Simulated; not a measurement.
**HfB3N: from a guess to a relaxed structure**

Aim: relax a trial structure of HfB3N and see where it ends.

Computed with an electronic-structure code (DFT PBE, scalar-relativistic, plane waves, PAW, unless a step's input says otherwise).

1 further run of the same task is left out (it didn't finish).

**1. The system as given**

The structure is cubic, space group Pm-3m (No. 221). The conventional cell has a = 3.805 Å, b = 3.805 Å, c = 3.805 Å, α = 90.00°, β = 90.00°, γ = 90.00°. Around Hf (site symmetry m-3m) lie 6 B at 1.90 Å. Around B (site symmetry 4/mmm) lie 2 Hf at 1.90 Å. Around N (site symmetry m-3m) lie 12 B at 2.69 Å.

As a file:

```
CELL_PARAMETERS angstrom
3.80488 0.00000 0.00000
0.00000 3.80488 0.00000
0.00000 0.00000 3.80488
ATOMIC_POSITIONS crystal
Hf 0.50000 0.50000 0.50000
B 0.50000 0.00000 0.50000
B 0.00000 0.50000 0.50000
B 0.50000 0.50000 0.00000
N 0.00000 0.00000 0.00000
```

The cell is invented: species swapped into a database cell of CsCaBr3 (Pm-3m, No. 221), with N on the Cs sites, Hf on the Ca sites and B on the Br sites. Lengths come from tabulated atomic sizes and are only a guess.

**2. A first look at the guess**

Input file input.yaml:

```yaml
crystal:
  lattice:
    - [3.80488253, 0.0, 0.0]
    - [0.0, 3.80488253, 0.0]
    - [0.0, 0.0, 3.80488253]
  atoms:
    - { symbol: Hf, position: [0.5, 0.5, 0.5] }
    - { symbol: B, position: [0.5, 0.0, 0.5] }
    - { symbol: B, position: [0.0, 0.5, 0.5] }
    - { symbol: B, position: [0.5, 0.5, 0.0] }
    - { symbol: "N", position: [0.0, 0.0, 0.0] }
basis:
  ecutwfc: 420
kpoints:
  mp_grid: { grid: [4, 4, 4] }
hamiltonian:
  xc: pbe
scf:
  occupations: { method: gaussian, width: 0.1 }
  lower_state_search: "off"
output:
  forces: true
  stress: true
  eigenvalues: true
```

Launch:

```sh
$ dft run input.yaml --threads 1 --pin off --max-ram 2560MiB --backend cpu --events-out ev --progress --plain --runs-dir out
```

The log of the run, cut to the lines that bear on the results:

```text
[...]
SCF converged after 9 iterations
Free energy (F): -16554.072849 eV
[...]
E sigma→0 (E₀):  -16554.058485 eV
Entropy (-TS):   -0.028728 eV (-5.746 meV/atom)
Fermi energy:    11.505554 eV
[...]
--- Forces (eV/Å), atoms counted from 1 ---
  atom   1  Hf     0.00000000    -0.00000000    -0.00000000
  atom   2  B     -0.00000000    -0.00000000     0.00000000
  atom   3  B      0.00000000     0.00000000     0.00000000
  atom   4  B     -0.00000000    -0.00000000     0.00000000
  atom   5  N     -0.00000000    -0.00000000     0.00000000
[...]
--- Stress (GPa, compression-positive) ---
       46.671406       0.000000       0.000000
        0.000000      46.671406       0.000000
        0.000000       0.000000      46.671406
  P = ⅓ Tr σ = 46.6714 GPa (466.714 kbar)
--- Band table (eV; the first three rows and the last of 10) ---
  k-point 0: bands = ["-48.5075", "-17.9439", "-17.9439", "-17.9439", "-2.2183", "1.2240", "1.2240", "1.2240", "1.3041", "1.3041", "1.3041", "1.3704", "3.8516", "5.6209", "5.6209", "8.8506", "8.8506", "8.8506", "14.0135", "14.0135", "14.0135", "14.0394", "14.0394", "14.0394", "14.5643"]
[...]
```

Run time: 2.5 s. Hardware: 1 thread of Arm Neoverse N1, shared host; peak memory 0.3 GiB.

Read-out: pressure 46.7 GPa, largest force 0.00 eV/Å, gap on this mesh none (metal). A cheap, loose relaxation comes first.

**3. Rough relaxation on the coarse mesh**

Edit input.yaml of step 2 so:

```diff
@@ -24 +24,6 @@
   eigenvalues: true
+relax:
+  adjacent_minimum: "off"
+  f_tol: 0.04
+  max_steps: 70
+  cell: { stress_tol: 0.4 }
```

Launch:

```sh
$ dft run input.yaml --threads 1 --pin off --max-ram 2560MiB --backend cpu --events-out ev --progress --plain --runs-dir out
```

The log of the run:

```text
Warning: RAYON_NUM_THREADS=1 ignored (pool sized by the plan → 1); use --threads N
Engine: dft, aarch64-unknown-linux-gnu
Pseudopotentials: kind: paw
Pseudopotential: Hf, paw, valence charge 26, recommended cutoff 420 eV (normal), Hf.paw
Pseudopotential: B, paw, valence charge 3, recommended cutoff 420 eV (normal), B.paw
Pseudopotential: N, paw, valence charge 5, recommended cutoff 420 eV (normal), N.paw
Functional definition: PBE
  parameter kappa = 0.804
  parameter beta = 0.06672455060314922
  exchange = pbe_x(kappa = kappa, mu = beta*pi^2/3)
  correlation = pbe_c(beta = beta)
Crystal: 5 atoms, lattice volume = 55.084 Å³
Basis set: ecut = 420 eV, 1045 PW (Γ), exchange–correlation on 54×54×54 points (8 copies of the dense FFT grid, shifted against one another)
Bands: 25, of which v1, the nominal top of the filled ones, is band 20 counted from 1 (19 counted from 0)
Symmetry: 48 space group operations
Space group: Pm-3m (ITA 221), of the structure as read, at distance tolerance 3.8e-5 Å
k-points: 10 of 64
Non-local potential: Hf, projectors of the file, l = 0: 3, l = 1: 2, l = 2: 2, l = 3: 3
Non-local potential: B, projectors of the file, l = 0: 2, l = 1: 2, l = 2: 1
Non-local potential: N, projectors of the file, l = 0: 2, l = 1: 2, l = 2: 1
PAW form: soft (Blöchl's): semilocal exchange-correlation on the pseudo side does not see the compensation charge
PAW one-centre angular grid: Hf, 590 points (default); XC on 64 Gauss nodes
PAW one-centre angular grid: B, 110 points (default); XC on 64 Gauss nodes
PAW one-centre angular grid: N, 110 points (default); XC on 64 Gauss nodes
Initial density: superposition of atomic densities (neutral atoms: chi_scale 0, normalization atom), corrected by the library's trained network
Initial wavefunctions: pseudopotential atomic-orbital guess
Functional: x = pbe(κ = 0.804, μ = 0.2195149727645171), c = pbe(β = 0.06672455060314922)
SCF iter   1: F=—  HF=-16554.412873 eV  |F-HF|=—  |Δ(HF+E_count)|=         —  Δρ=5.58e-2  dr2=3.12e0  ethr=1.77e-3  ⟨swp⟩=5.0  Hψ=956  notcnv=0
preconditioner: auto → Kerker (q_TF=auto, 2.587 Å⁻¹)  [metal: Δε(μ)=0.065 eV  Ē_g=12.416 eV  σ=0.100 eV  W_gap=0.34  n_scr=18 (ndim 8)  ℏωp=30.8 eV  f_vac=0.000  D(μ)=5.06/eV (n_scr^D=80)]
SCF iter   2: F=—  HF=-16554.215421 eV  |F-HF|=—  |Δ(HF+E_count)|=   1.97e-1  Δρ=3.65e-2  dr2=1.43e0  ethr=1.77e-3  ⟨swp⟩=2.0  Hψ=365  notcnv=0  defer=1
SCF iter   3: F=—  HF=-16554.146004 eV  |F-HF|=—  |Δ(HF+E_count)|=   6.94e-2  Δρ=1.11e-2  dr2=5.54e-2  ethr=1.77e-3  ⟨swp⟩=2.0  Hψ=441  notcnv=0  defer=1
SCF iter   4: F=—  HF=-16554.071995 eV  |F-HF|=—  |Δ(HF+E_count)|=   7.40e-2  Δρ=4.36e-3  dr2=6.59e-3  ethr=1.38e-4  ⟨swp⟩=2.0  Hψ=571  notcnv=0  defer=5
SCF iter   5: F=—  HF=-16554.073936 eV  |F-HF|=—  |Δ(HF+E_count)|=   1.94e-3  Δρ=3.68e-3  dr2=1.37e-2  ethr=1.65e-5  ⟨swp⟩=2.0  Hψ=421  notcnv=0  defer=5
SCF iter   6: F=—  HF=-16554.073008 eV  |F-HF|=—  |Δ(HF+E_count)|=   9.28e-4  Δρ=1.48e-3  dr2=2.25e-3  ethr=1.65e-5  ⟨swp⟩=1.0  Hψ=245  notcnv=0  defer=5
SCF iter   7: F=—  HF=-16554.072836 eV  |F-HF|=—  |Δ(HF+E_count)|=   1.72e-4  Δρ=2.53e-4  dr2=6.75e-5  ethr=5.63e-6  ⟨swp⟩=1.0  Hψ=245  notcnv=0  defer=5
SCF iter   8: F=—  HF=-16554.072849 eV  |F-HF|=—  |Δ(HF+E_count)|=   1.30e-5  Δρ=2.21e-5  dr2=5.11e-7  ethr=1.69e-7  ⟨swp⟩=1.1  Hψ=246  notcnv=0  defer=5
SCF iter   9: F=-16554.072849 eV  HF=-16554.072849 eV  |F-HF|=1.60e-10  |Δ(HF+E_count)|=   4.58e-8  Δρ=4.82e-6  dr2=1.62e-8  ethr=2.50e-10  ⟨swp⟩=6.4  Hψ=1005  notcnv=0
SCF 1 converged in 9 iterations: F = -16554.072849 eV  dr2 = 1.62e-8
relax step   1: F+E_penalty+E_count = -16554.07284887 eV  Δ(F+E_penalty+E_count) = +0.000e0 eV  max|allowed force component| = 3.883e-29 eV/Å  Δτ_max = 0.0000 Å  P = +46.671 GPa  Ω = 55.084 Å³  (9 SCF iters, dr2 threshold 1.00e-7 eV, accepted)
Crystal: 5 atoms, lattice volume = 63.373 Å³
Basis set: ecut = 420 eV, 1237 PW (Γ), exchange–correlation on 54×54×54 points (8 copies of the dense FFT grid, shifted against one another)
Initial density: handed on by an earlier stage of this run
Initial wavefunctions: those handed on with the density
SCF iter   1: F=—  HF=-16556.740891 eV  |F-HF|=—  |Δ(HF+E_count)|=         —  Δρ=8.04e-2  dr2=8.84e0  ethr=3.10e-3  ⟨swp⟩=7.5  Hψ=1212  notcnv=0
preconditioner: auto → Resta (q_TF=auto, 2.527 Å⁻¹)  ε∞=6.9  [insulator: Δε(μ)=0.107 eV  Ē_g=11.854 eV  σ=0.100 eV  W_gap=0.54  n_scr=18 (ndim 8)  ℏωp=28.8 eV  f_vac=0.000  D(μ)=4.93/eV (n_scr^D=56)  ε∞_Penn≈6.9]
SCF iter   2: F=—  HF=-16556.027032 eV  |F-HF|=—  |Δ(HF+E_count)|=   7.14e-1  Δρ=3.72e-2  dr2=2.14e0  ethr=3.10e-3  ⟨swp⟩=1.9  Hψ=356  notcnv=0
SCF iter   3: F=—  HF=-16555.897263 eV  |F-HF|=—  |Δ(HF+E_count)|=   1.30e-1  Δρ=2.35e-2  dr2=5.99e-1  ethr=3.10e-3  ⟨swp⟩=2.6  Hψ=388  notcnv=0
SCF iter   4: F=—  HF=-16555.859825 eV  |F-HF|=—  |Δ(HF+E_count)|=   3.74e-2  Δρ=4.33e-3  dr2=1.20e-2  ethr=1.50e-3  ⟨swp⟩=2.0  Hψ=504  notcnv=0  defer=3
SCF iter   5: F=—  HF=-16555.859557 eV  |F-HF|=—  |Δ(HF+E_count)|=   2.68e-4  Δρ=1.01e-2  dr2=1.35e-1  ethr=2.99e-5  ⟨swp⟩=2.0  Hψ=407  notcnv=0  defer=5
SCF iter   6: F=—  HF=-16555.851006 eV  |F-HF|=—  |Δ(HF+E_count)|=   8.55e-3  Δρ=1.23e-3  dr2=1.72e-3  ethr=2.99e-5  ⟨swp⟩=2.3  Hψ=419  notcnv=0  defer=5
SCF iter   7: F=—  HF=-16555.850946 eV  |F-HF|=—  |Δ(HF+E_count)|=   5.99e-5  Δρ=2.70e-4  dr2=7.00e-5  ethr=4.30e-6  ⟨swp⟩=1.2  Hψ=302  notcnv=0  defer=5
SCF iter   8: F=—  HF=-16555.850889 eV  |F-HF|=—  |Δ(HF+E_count)|=   5.64e-5  Δρ=2.70e-4  dr2=9.15e-5  ethr=1.75e-7  ⟨swp⟩=2.0  Hψ=395  notcnv=0  defer=4
SCF iter   9: F=—  HF=-16555.850884 eV  |F-HF|=—  |Δ(HF+E_count)|=   5.25e-6  Δρ=7.67e-5  dr2=7.44e-6  ethr=1.75e-7  ⟨swp⟩=1.0  Hψ=245  notcnv=0  defer=4
SCF iter  10: F=—  HF=-16555.850884 eV  |F-HF|=—  |Δ(HF+E_count)|=   4.18e-7  Δρ=2.75e-5  dr2=9.46e-7  ethr=1.86e-8  ⟨swp⟩=1.4  Hψ=273  notcnv=0  defer=4
SCF iter  11: F=-16555.850884 eV  HF=-16555.850884 eV  |F-HF|=4.62e-9  |Δ(HF+E_count)|=   3.60e-8  Δρ=1.73e-6  dr2=1.10e-9  ethr=1.25e-9  ⟨swp⟩=6.2  Hψ=1008  notcnv=0
SCF 2 converged in 11 iterations: F = -16555.850884 eV  dr2 = 1.10e-9
relax step   2: F+E_penalty+E_count = -16555.85088368 eV  Δ(F+E_penalty+E_count) = -1.778e0 eV  max|allowed force component| = 6.732e-30 eV/Å  Δτ_max = 0.0000 Å  P = +25.533 GPa  Ω = 63.373 Å³  energy of the carried Pulay correction = -1.423e-2 eV  (11 SCF iters, dr2 threshold 5.00e-7 eV, accepted)
Crystal: 5 atoms, lattice volume = 72.637 Å³
Basis set: ecut = 420 eV, 1365 PW (Γ), exchange–correlation on 54×54×54 points (8 copies of the dense FFT grid, shifted against one another)
SCF iter   1: F=—  HF=-16557.798588 eV  |F-HF|=—  |Δ(HF+E_count)|=         —  Δρ=8.45e-2  dr2=1.14e1  ethr=3.10e-3  ⟨swp⟩=7.6  Hψ=1216  notcnv=0
preconditioner: auto → Kerker (q_TF=auto, 2.470 Å⁻¹)  [metal: Δε(μ)=0.078 eV  Ē_g=8.159 eV  σ=0.100 eV  W_gap=0.41  n_scr=18 (ndim 8)  ℏωp=24.6 eV  f_vac=0.002  D(μ)=9.84/eV (n_scr^D=146)]
SCF iter   2: F=—  HF=-16557.218906 eV  |F-HF|=—  |Δ(HF+E_count)|=   5.80e-1  Δρ=4.82e-2  dr2=4.00e0  ethr=3.10e-3  ⟨swp⟩=1.6  Hψ=342  notcnv=0
SCF iter   3: F=—  HF=-16556.929615 eV  |F-HF|=—  |Δ(HF+E_count)|=   2.89e-1  Δρ=1.25e-2  dr2=1.77e-1  ethr=3.10e-3  ⟨swp⟩=2.1  Hψ=294  notcnv=0
SCF iter   4: F=—  HF=-16556.929251 eV  |F-HF|=—  |Δ(HF+E_count)|=   3.64e-4  Δρ=3.30e-3  dr2=6.88e-3  ethr=4.44e-4  ⟨swp⟩=2.0  Hψ=400  notcnv=0  defer=3
SCF iter   5: F=—  HF=-16556.926235 eV  |F-HF|=—  |Δ(HF+E_count)|=   3.02e-3  Δρ=4.42e-3  dr2=3.26e-2  ethr=1.72e-5  ⟨swp⟩=2.4  Hψ=443  notcnv=0  defer=3
SCF iter   6: F=—  HF=-16556.924961 eV  |F-HF|=—  |Δ(HF+E_count)|=   1.27e-3  Δρ=1.86e-3  dr2=5.15e-3  ethr=1.72e-5  ⟨swp⟩=2.2  Hψ=389  notcnv=0  defer=3
SCF iter   7: F=—  HF=-16556.924930 eV  |F-HF|=—  |Δ(HF+E_count)|=   3.10e-5  Δρ=1.18e-3  dr2=2.33e-3  ethr=1.29e-5  ⟨swp⟩=1.1  Hψ=245  notcnv=0  defer=3
SCF iter   8: F=—  HF=-16556.924886 eV  |F-HF|=—  |Δ(HF+E_count)|=   4.40e-5  Δρ=8.50e-4  dr2=1.20e-3  ethr=5.82e-6  ⟨swp⟩=1.0  Hψ=244  notcnv=0  defer=3
SCF iter   9: F=—  HF=-16556.924840 eV  |F-HF|=—  |Δ(HF+E_count)|=   4.61e-5  Δρ=3.55e-4  dr2=2.08e-4  ethr=3.00e-6  ⟨swp⟩=1.0  Hψ=244  notcnv=0  defer=3
SCF iter  10: F=—  HF=-16556.924496 eV  |F-HF|=—  |Δ(HF+E_count)|=   3.44e-4  Δρ=3.07e-5  dr2=1.58e-6  ethr=5.19e-7  ⟨swp⟩=1.0  Hψ=244  notcnv=0  defer=3
SCF iter  11: F=-16556.924496 eV  HF=-16556.924496 eV  |F-HF|=7.29e-9  |Δ(HF+E_count)|=   1.14e-7  Δρ=5.20e-6  dr2=1.82e-8  ethr=1.25e-9  ⟨swp⟩=6.6  Hψ=1115  notcnv=0
SCF 3 converged in 11 iterations: F = -16556.924496 eV  dr2 = 1.82e-8
relax step   3: F+E_penalty+E_count = -16556.92449582 eV  Δ(F+E_penalty+E_count) = -1.074e0 eV  max|allowed force component| = 3.634e-29 eV/Å  Δτ_max = 0.0000 Å  P = +12.445 GPa  Ω = 72.637 Å³  energy of the carried Pulay correction = -2.797e-2 eV  (11 SCF iters, dr2 threshold 5.00e-7 eV, accepted)
[... 14 lines left out ...]
relax step   4: F+E_penalty+E_count = -16557.33471020 eV  Δ(F+E_penalty+E_count) = -4.102e-1 eV  max|allowed force component| = 2.687e-29 eV/Å  Δτ_max = 0.0000 Å  P = +1.066 GPa  Ω = 83.032 Å³  energy of the carried Pulay correction = -4.123e-2 eV  (10 SCF iters, dr2 threshold 5.00e-7 eV, accepted)
[... 12 lines left out ...]
relax step   5: F+E_penalty+E_count = -16557.33699824 eV  Δ(F+E_penalty+E_count) = -2.288e-3 eV  max|allowed force component| = 1.509e-29 eV/Å  Δτ_max = 0.0000 Å  P = -0.037 GPa  Ω = 84.160 Å³  energy of the carried Pulay correction = -4.256e-2 eV  (8 SCF iters, dr2 threshold 5.00e-7 eV, accepted)
[... 13 lines left out ...]
relax step   6: F+E_penalty+E_count = -16557.60278547 eV  Δ(F+E_penalty+E_count) = -2.658e-1 eV  max|allowed force component| = 1.345e-29 eV/Å  Δτ_max = 0.0000 Å  P = +3.116 GPa  Ω = 84.160 Å³  stress off target by 3.12e0 GPa  SCF on the basis re-selected at this cell (its energy is not comparable with the rows above)  (8 SCF iters)
[... 12 lines left out ...]
relax step   7: F+E_penalty+E_count = -16557.63864053 eV  Δ(F+E_penalty+E_count) = -3.586e-2 eV  max|allowed force component| = 8.680e-29 eV/Å  Δτ_max = 0.0000 Å  P = +0.820 GPa  Ω = 87.430 Å³  energy of the carried Pulay correction = -3.589e-3 eV  (7 SCF iters, dr2 threshold 5.00e-7 eV, accepted)
[... 13 lines left out ...]
relax step   8: F+E_penalty+E_count = -16557.64037349 eV  Δ(F+E_penalty+E_count) = -1.733e-3 eV  max|allowed force component| = 2.676e-29 eV/Å  Δτ_max = 0.0000 Å  P = +0.076 GPa  Ω = 88.659 Å³  energy of the carried Pulay correction = -5.246e-3 eV  (8 SCF iters, dr2 threshold 5.00e-7 eV, accepted)
iter 1 solved again at ethr=3.21e-7 eV; its pass at ethr=3.10e-3 eV (dr2=1.28e-4 eV) is discarded
SCF iter   1: F=—  HF=-16557.645449 eV  |F-HF|=—  |Δ(HF+E_count)|=         —  Δρ=1.67e-4  dr2=1.80e-5  ethr=3.21e-7  ⟨swp⟩=3.0  Hψ=1535  notcnv=0
preconditioner: auto → Resta (q_TF=auto, 2.389 Å⁻¹)  ε∞=8.9  [insulator: Δε(μ)=0.121 eV  Ē_g=7.940 eV  σ=0.100 eV  W_gap=0.57  n_scr=18 (ndim 8)  ℏωp=22.3 eV  f_vac=0.001  D(μ)=5.19/eV (n_scr^D=56)  ε∞_Penn≈8.9]
SCF iter   2: F=—  HF=-16557.645359 eV  |F-HF|=—  |Δ(HF+E_count)|=   9.03e-5  Δρ=7.92e-5  dr2=2.98e-6  ethr=4.50e-8  ⟨swp⟩=2.0  Hψ=396  notcnv=0
SCF iter   3: F=—  HF=-16557.645352 eV  |F-HF|=—  |Δ(HF+E_count)|=   7.39e-6  Δρ=1.78e-5  dr2=1.20e-7  ethr=7.44e-9  ⟨swp⟩=2.0  Hψ=408  notcnv=0
SCF iter   4: F=—  HF=-16557.645352 eV  |F-HF|=—  |Δ(HF+E_count)|=   9.86e-8  Δρ=7.53e-6  dr2=2.42e-8  ethr=3.00e-10  ⟨swp⟩=2.0  Hψ=452  notcnv=0
iter 5 did not close the SCF: its close was put off for the readings that it lacked (scf_convergence_deferred on its scf_iter line)
SCF iter   5: F=-16557.645352 eV  HF=-16557.645352 eV  |F-HF|=7.28e-12  |Δ(HF+E_count)|=   5.68e-8  Δρ=7.64e-7  dr2=4.87e-10  ethr=6.04e-11  ⟨swp⟩=2.0  Hψ=405  notcnv=0
SCF iter   6: F=-16557.645352 eV  HF=-16557.645352 eV  |F-HF|=1.09e-11  |Δ(HF+E_count)|=  2.55e-10  Δρ=2.28e-7  dr2=4.57e-11  ethr=1.22e-12  ⟨swp⟩=2.2  Hψ=838  notcnv=0
SCF 9 converged in 6 iterations: F = -16557.645352 eV  dr2 = 4.57e-11
relax step   9: F+E_penalty+E_count = -16557.64535177 eV  Δ(F+E_penalty+E_count) = -4.978e-3 eV  max|allowed force component| = 1.321e-29 eV/Å  Δτ_max = 0.0000 Å  P = +0.076 GPa  Ω = 88.659 Å³  stress off target by 7.58e-2 GPa  SCF on the basis re-selected at this cell (its energy is not comparable with the rows above)  (6 SCF iters)
basis re-selected at this cell: Δ(F+E_penalty+E_count) = -4.978e-3 eV, ΔP = -0.000 GPa vs the last step (what re-selecting the basis moved, of the pressure what is left beyond the Pulay correction that the steps carried, after the strain that the cell walked since its last selection, with what the two solves' SCF thresholds leave and, on support functions, any second-order correction that the steps lacked; it is no measure of the basis error at this ecutwfc). This SCF's stress stands 7.58e-2 GPa from its target on what of the cell is left free (relax.cell.stress_tol is 4.00e-1 GPa) and its largest allowed force component is 1.32e-29 eV/Å (relax.f_tol is 4.00e-2 eV/Å): within both
SCF converged after 6 iterations
Free energy (F): -16557.645352 eV
Harris-Foulkes:  -16557.645352 eV  (|F-HF|=1.09e-11)
Internal energy: -16557.619444 eV  (E = F + TS)
E sigma→0 (E₀):  -16557.632398 eV
Entropy (-TS):   -0.025908 eV (-5.182 meV/atom)
Fermi energy:    5.354549 eV
--- Per-component energies (eV) ---
  E_band       = -297.922145
  E_kinetic    = 658.456618
  E_local      = -8147.412540  (includes V_loc(G=0)·N_el)
  E_nonlocal   = -1149.003030
  E_hartree    = 3693.506791
  E_xc         = -441.928447
  E_vxc        = -437.177380  (∫ρ·V_xc dr)
  E_paw        = -7291.476056  (= ΣΔE_a)
  E_vpaw       = 1390.200220  (= ΣTr[D̂ρ^β])
  E_aug_tail   = 0.000068  (compensation charges beyond the density's cutoff)
  E_ewald      = -3879.762848
  E_smearing   = -0.025908  (= −TS)
  E_closure    = 0.000000  (closes the sum)
  Σ components = -16557.645352   (vs F -16557.645352, Δ=0.00e0)
--- Forces (eV/Å), atoms counted from 1 ---
  atom   1  Hf    -0.00000000    -0.00000000     0.00000000
  atom   2  B      0.00000000     0.00000000     0.00000000
  atom   3  B     -0.00000000    -0.00000000    -0.00000000
  atom   4  B     -0.00000000     0.00000000     0.00000000
  atom   5  N      0.00000000    -0.00000000    -0.00000000
  max |Σ_I F_I| component: 1.81e-29 eV/Å
--- Stress (GPa, compression-positive) ---
        0.075777       0.000000      -0.000000
        0.000000       0.075777      -0.000000
       -0.000000      -0.000000       0.075777
  P = ⅓ Tr σ = 0.0758 GPa (0.758 kbar)
--- Band table (eV; the first three rows and the last of 10) ---
  k-point 0: bands = ["-55.1169", "-23.9837", "-23.9837", "-23.9837", "-6.7131", "-5.1527", "-5.1470", "-5.1470", "-5.1470", "-5.1422", "-5.1422", "-5.1422", "-2.0007", "0.3563", "0.3563", "3.9382", "3.9382", "3.9382", "6.4655", "6.4655", "6.4655", "8.0386", "8.0386", "8.0386", "8.0979"]
  k-point 1: bands = ["-55.1169", "-23.9857", "-23.9829", "-23.9829", "-6.6593", "-5.1529", "-5.1493", "-5.1464", "-5.1464", "-5.1426", "-5.1405", "-5.1405", "-1.8532", "0.4108", "0.4655", "4.0176", "4.0176", "4.0647", "5.4442", "6.3116", "6.3116", "6.5438", "6.5438", "7.6511", "8.0855"]
  k-point 2: bands = ["-55.1170", "-23.9878", "-23.9822", "-23.9822", "-6.6043", "-5.1530", "-5.1513", "-5.1460", "-5.1460", "-5.1429", "-5.1386", "-5.1386", "-1.7504", "0.4677", "0.8664", "3.4109", "4.0966", "4.0966", "5.1381", "5.9698", "5.9698", "6.2048", "6.2048", "7.2704", "7.4334"]
  k-point 9: bands = ["-55.1171", "-23.9844", "-23.9844", "-23.9844", "-6.5094", "-5.1526", "-5.1487", "-5.1487", "-5.1487", "-5.1366", "-5.1366", "-5.1366", "1.3022", "1.3022", "1.3022", "2.1436", "2.5156", "2.5156", "2.5156", "3.7669", "3.7669", "6.0904", "6.0904", "6.0904", "9.9328"]
--- Relaxed structure (7 steps of the walk, 7 accepted, 2 SCFs on fresh bases) ---
  F+E_penalty+E_count = -16557.64535177 eV   max|allowed force component| = 1.321e-29 eV/Å   (the final SCF, on the basis selected at the relaxed cell)
  cell:  # Å, volume = 88.6588 Å³
    - [4.459032465246424, 3.562970397116386e-33, 3.0814879110195774e-33]
    - [3.049389078613124e-33, 4.459032465246424, -2.5679065925163143e-34]
    - [3.0814879110195774e-33, -2.5679065925163143e-34, 4.459032465246424]
  atoms:
    - { symbol: Hf, position: [0.5, 0.5, 0.5] }
    - { symbol: B, position: [0.5, -4.7453746825099826e-37, 0.5] }
    - { symbol: B, position: [4.95628022417784e-36, 0.5, 0.5] }
    - { symbol: B, position: [0.5, 0.5, 2.6363192681152873e-37] }
    - { symbol: N, position: [5.747176005379278e-36, -2.5835928826977373e-36, -7.90895780446852e-37] }
```

Wall time 26 s (1 thread of Arm Neoverse N1, shared host); peak memory 0.34 GiB.

Relaxation path:

| step | E - E(step 1) (eV/cell) | largest force component (eV/Å) | pressure (GPa) | volume (Å³) |
| --- | --- | --- | --- | --- |
| 1 | 0.0000 | 0.0000 | 46.67 | 55.08 |
| 2 | -1.7780 | 0.0000 | 25.53 | 63.37 |
| 3 | -2.8516 | 0.0000 | 12.45 | 72.64 |
| 4 | -3.2619 | 0.0000 | 1.07 | 83.03 |
| 5 | -3.2641 | 0.0000 | -0.04 | 84.16 |
| 6 | -3.5299 | 0.0000 | 3.12 | 84.16 |
| 7 | -3.5658 | 0.0000 | 0.82 | 87.43 |
| 8 | -3.5675 | 0.0000 | 0.08 | 88.66 |
| 9 | -3.5725 | 0.0000 | 0.08 | 88.66 |

Step 1 is the start. Steps 6, 9 each repeat the geometry before them on a plane-wave basis chosen anew, so the energy can jump there without any move.

|  | before | after | change |
| --- | --- | --- | --- |
| a (Å) | 3.805 | 4.459 | +17.2 % |
| b (Å) | 3.805 | 4.459 | +17.2 % |
| c (Å) | 3.805 | 4.459 | +17.2 % |
| volume (Å³/atom) | 11.02 | 17.73 | +61.0 % |
| shortest distance (Å) | 1.902 | 2.230 | +17.2 % |
| space group (0.01 Å) | Pm-3m | Pm-3m | same |

Forces and stress were held to the start's 48 operations: a distortion of lower symmetry was not tested.

[end of part 1 of 2]
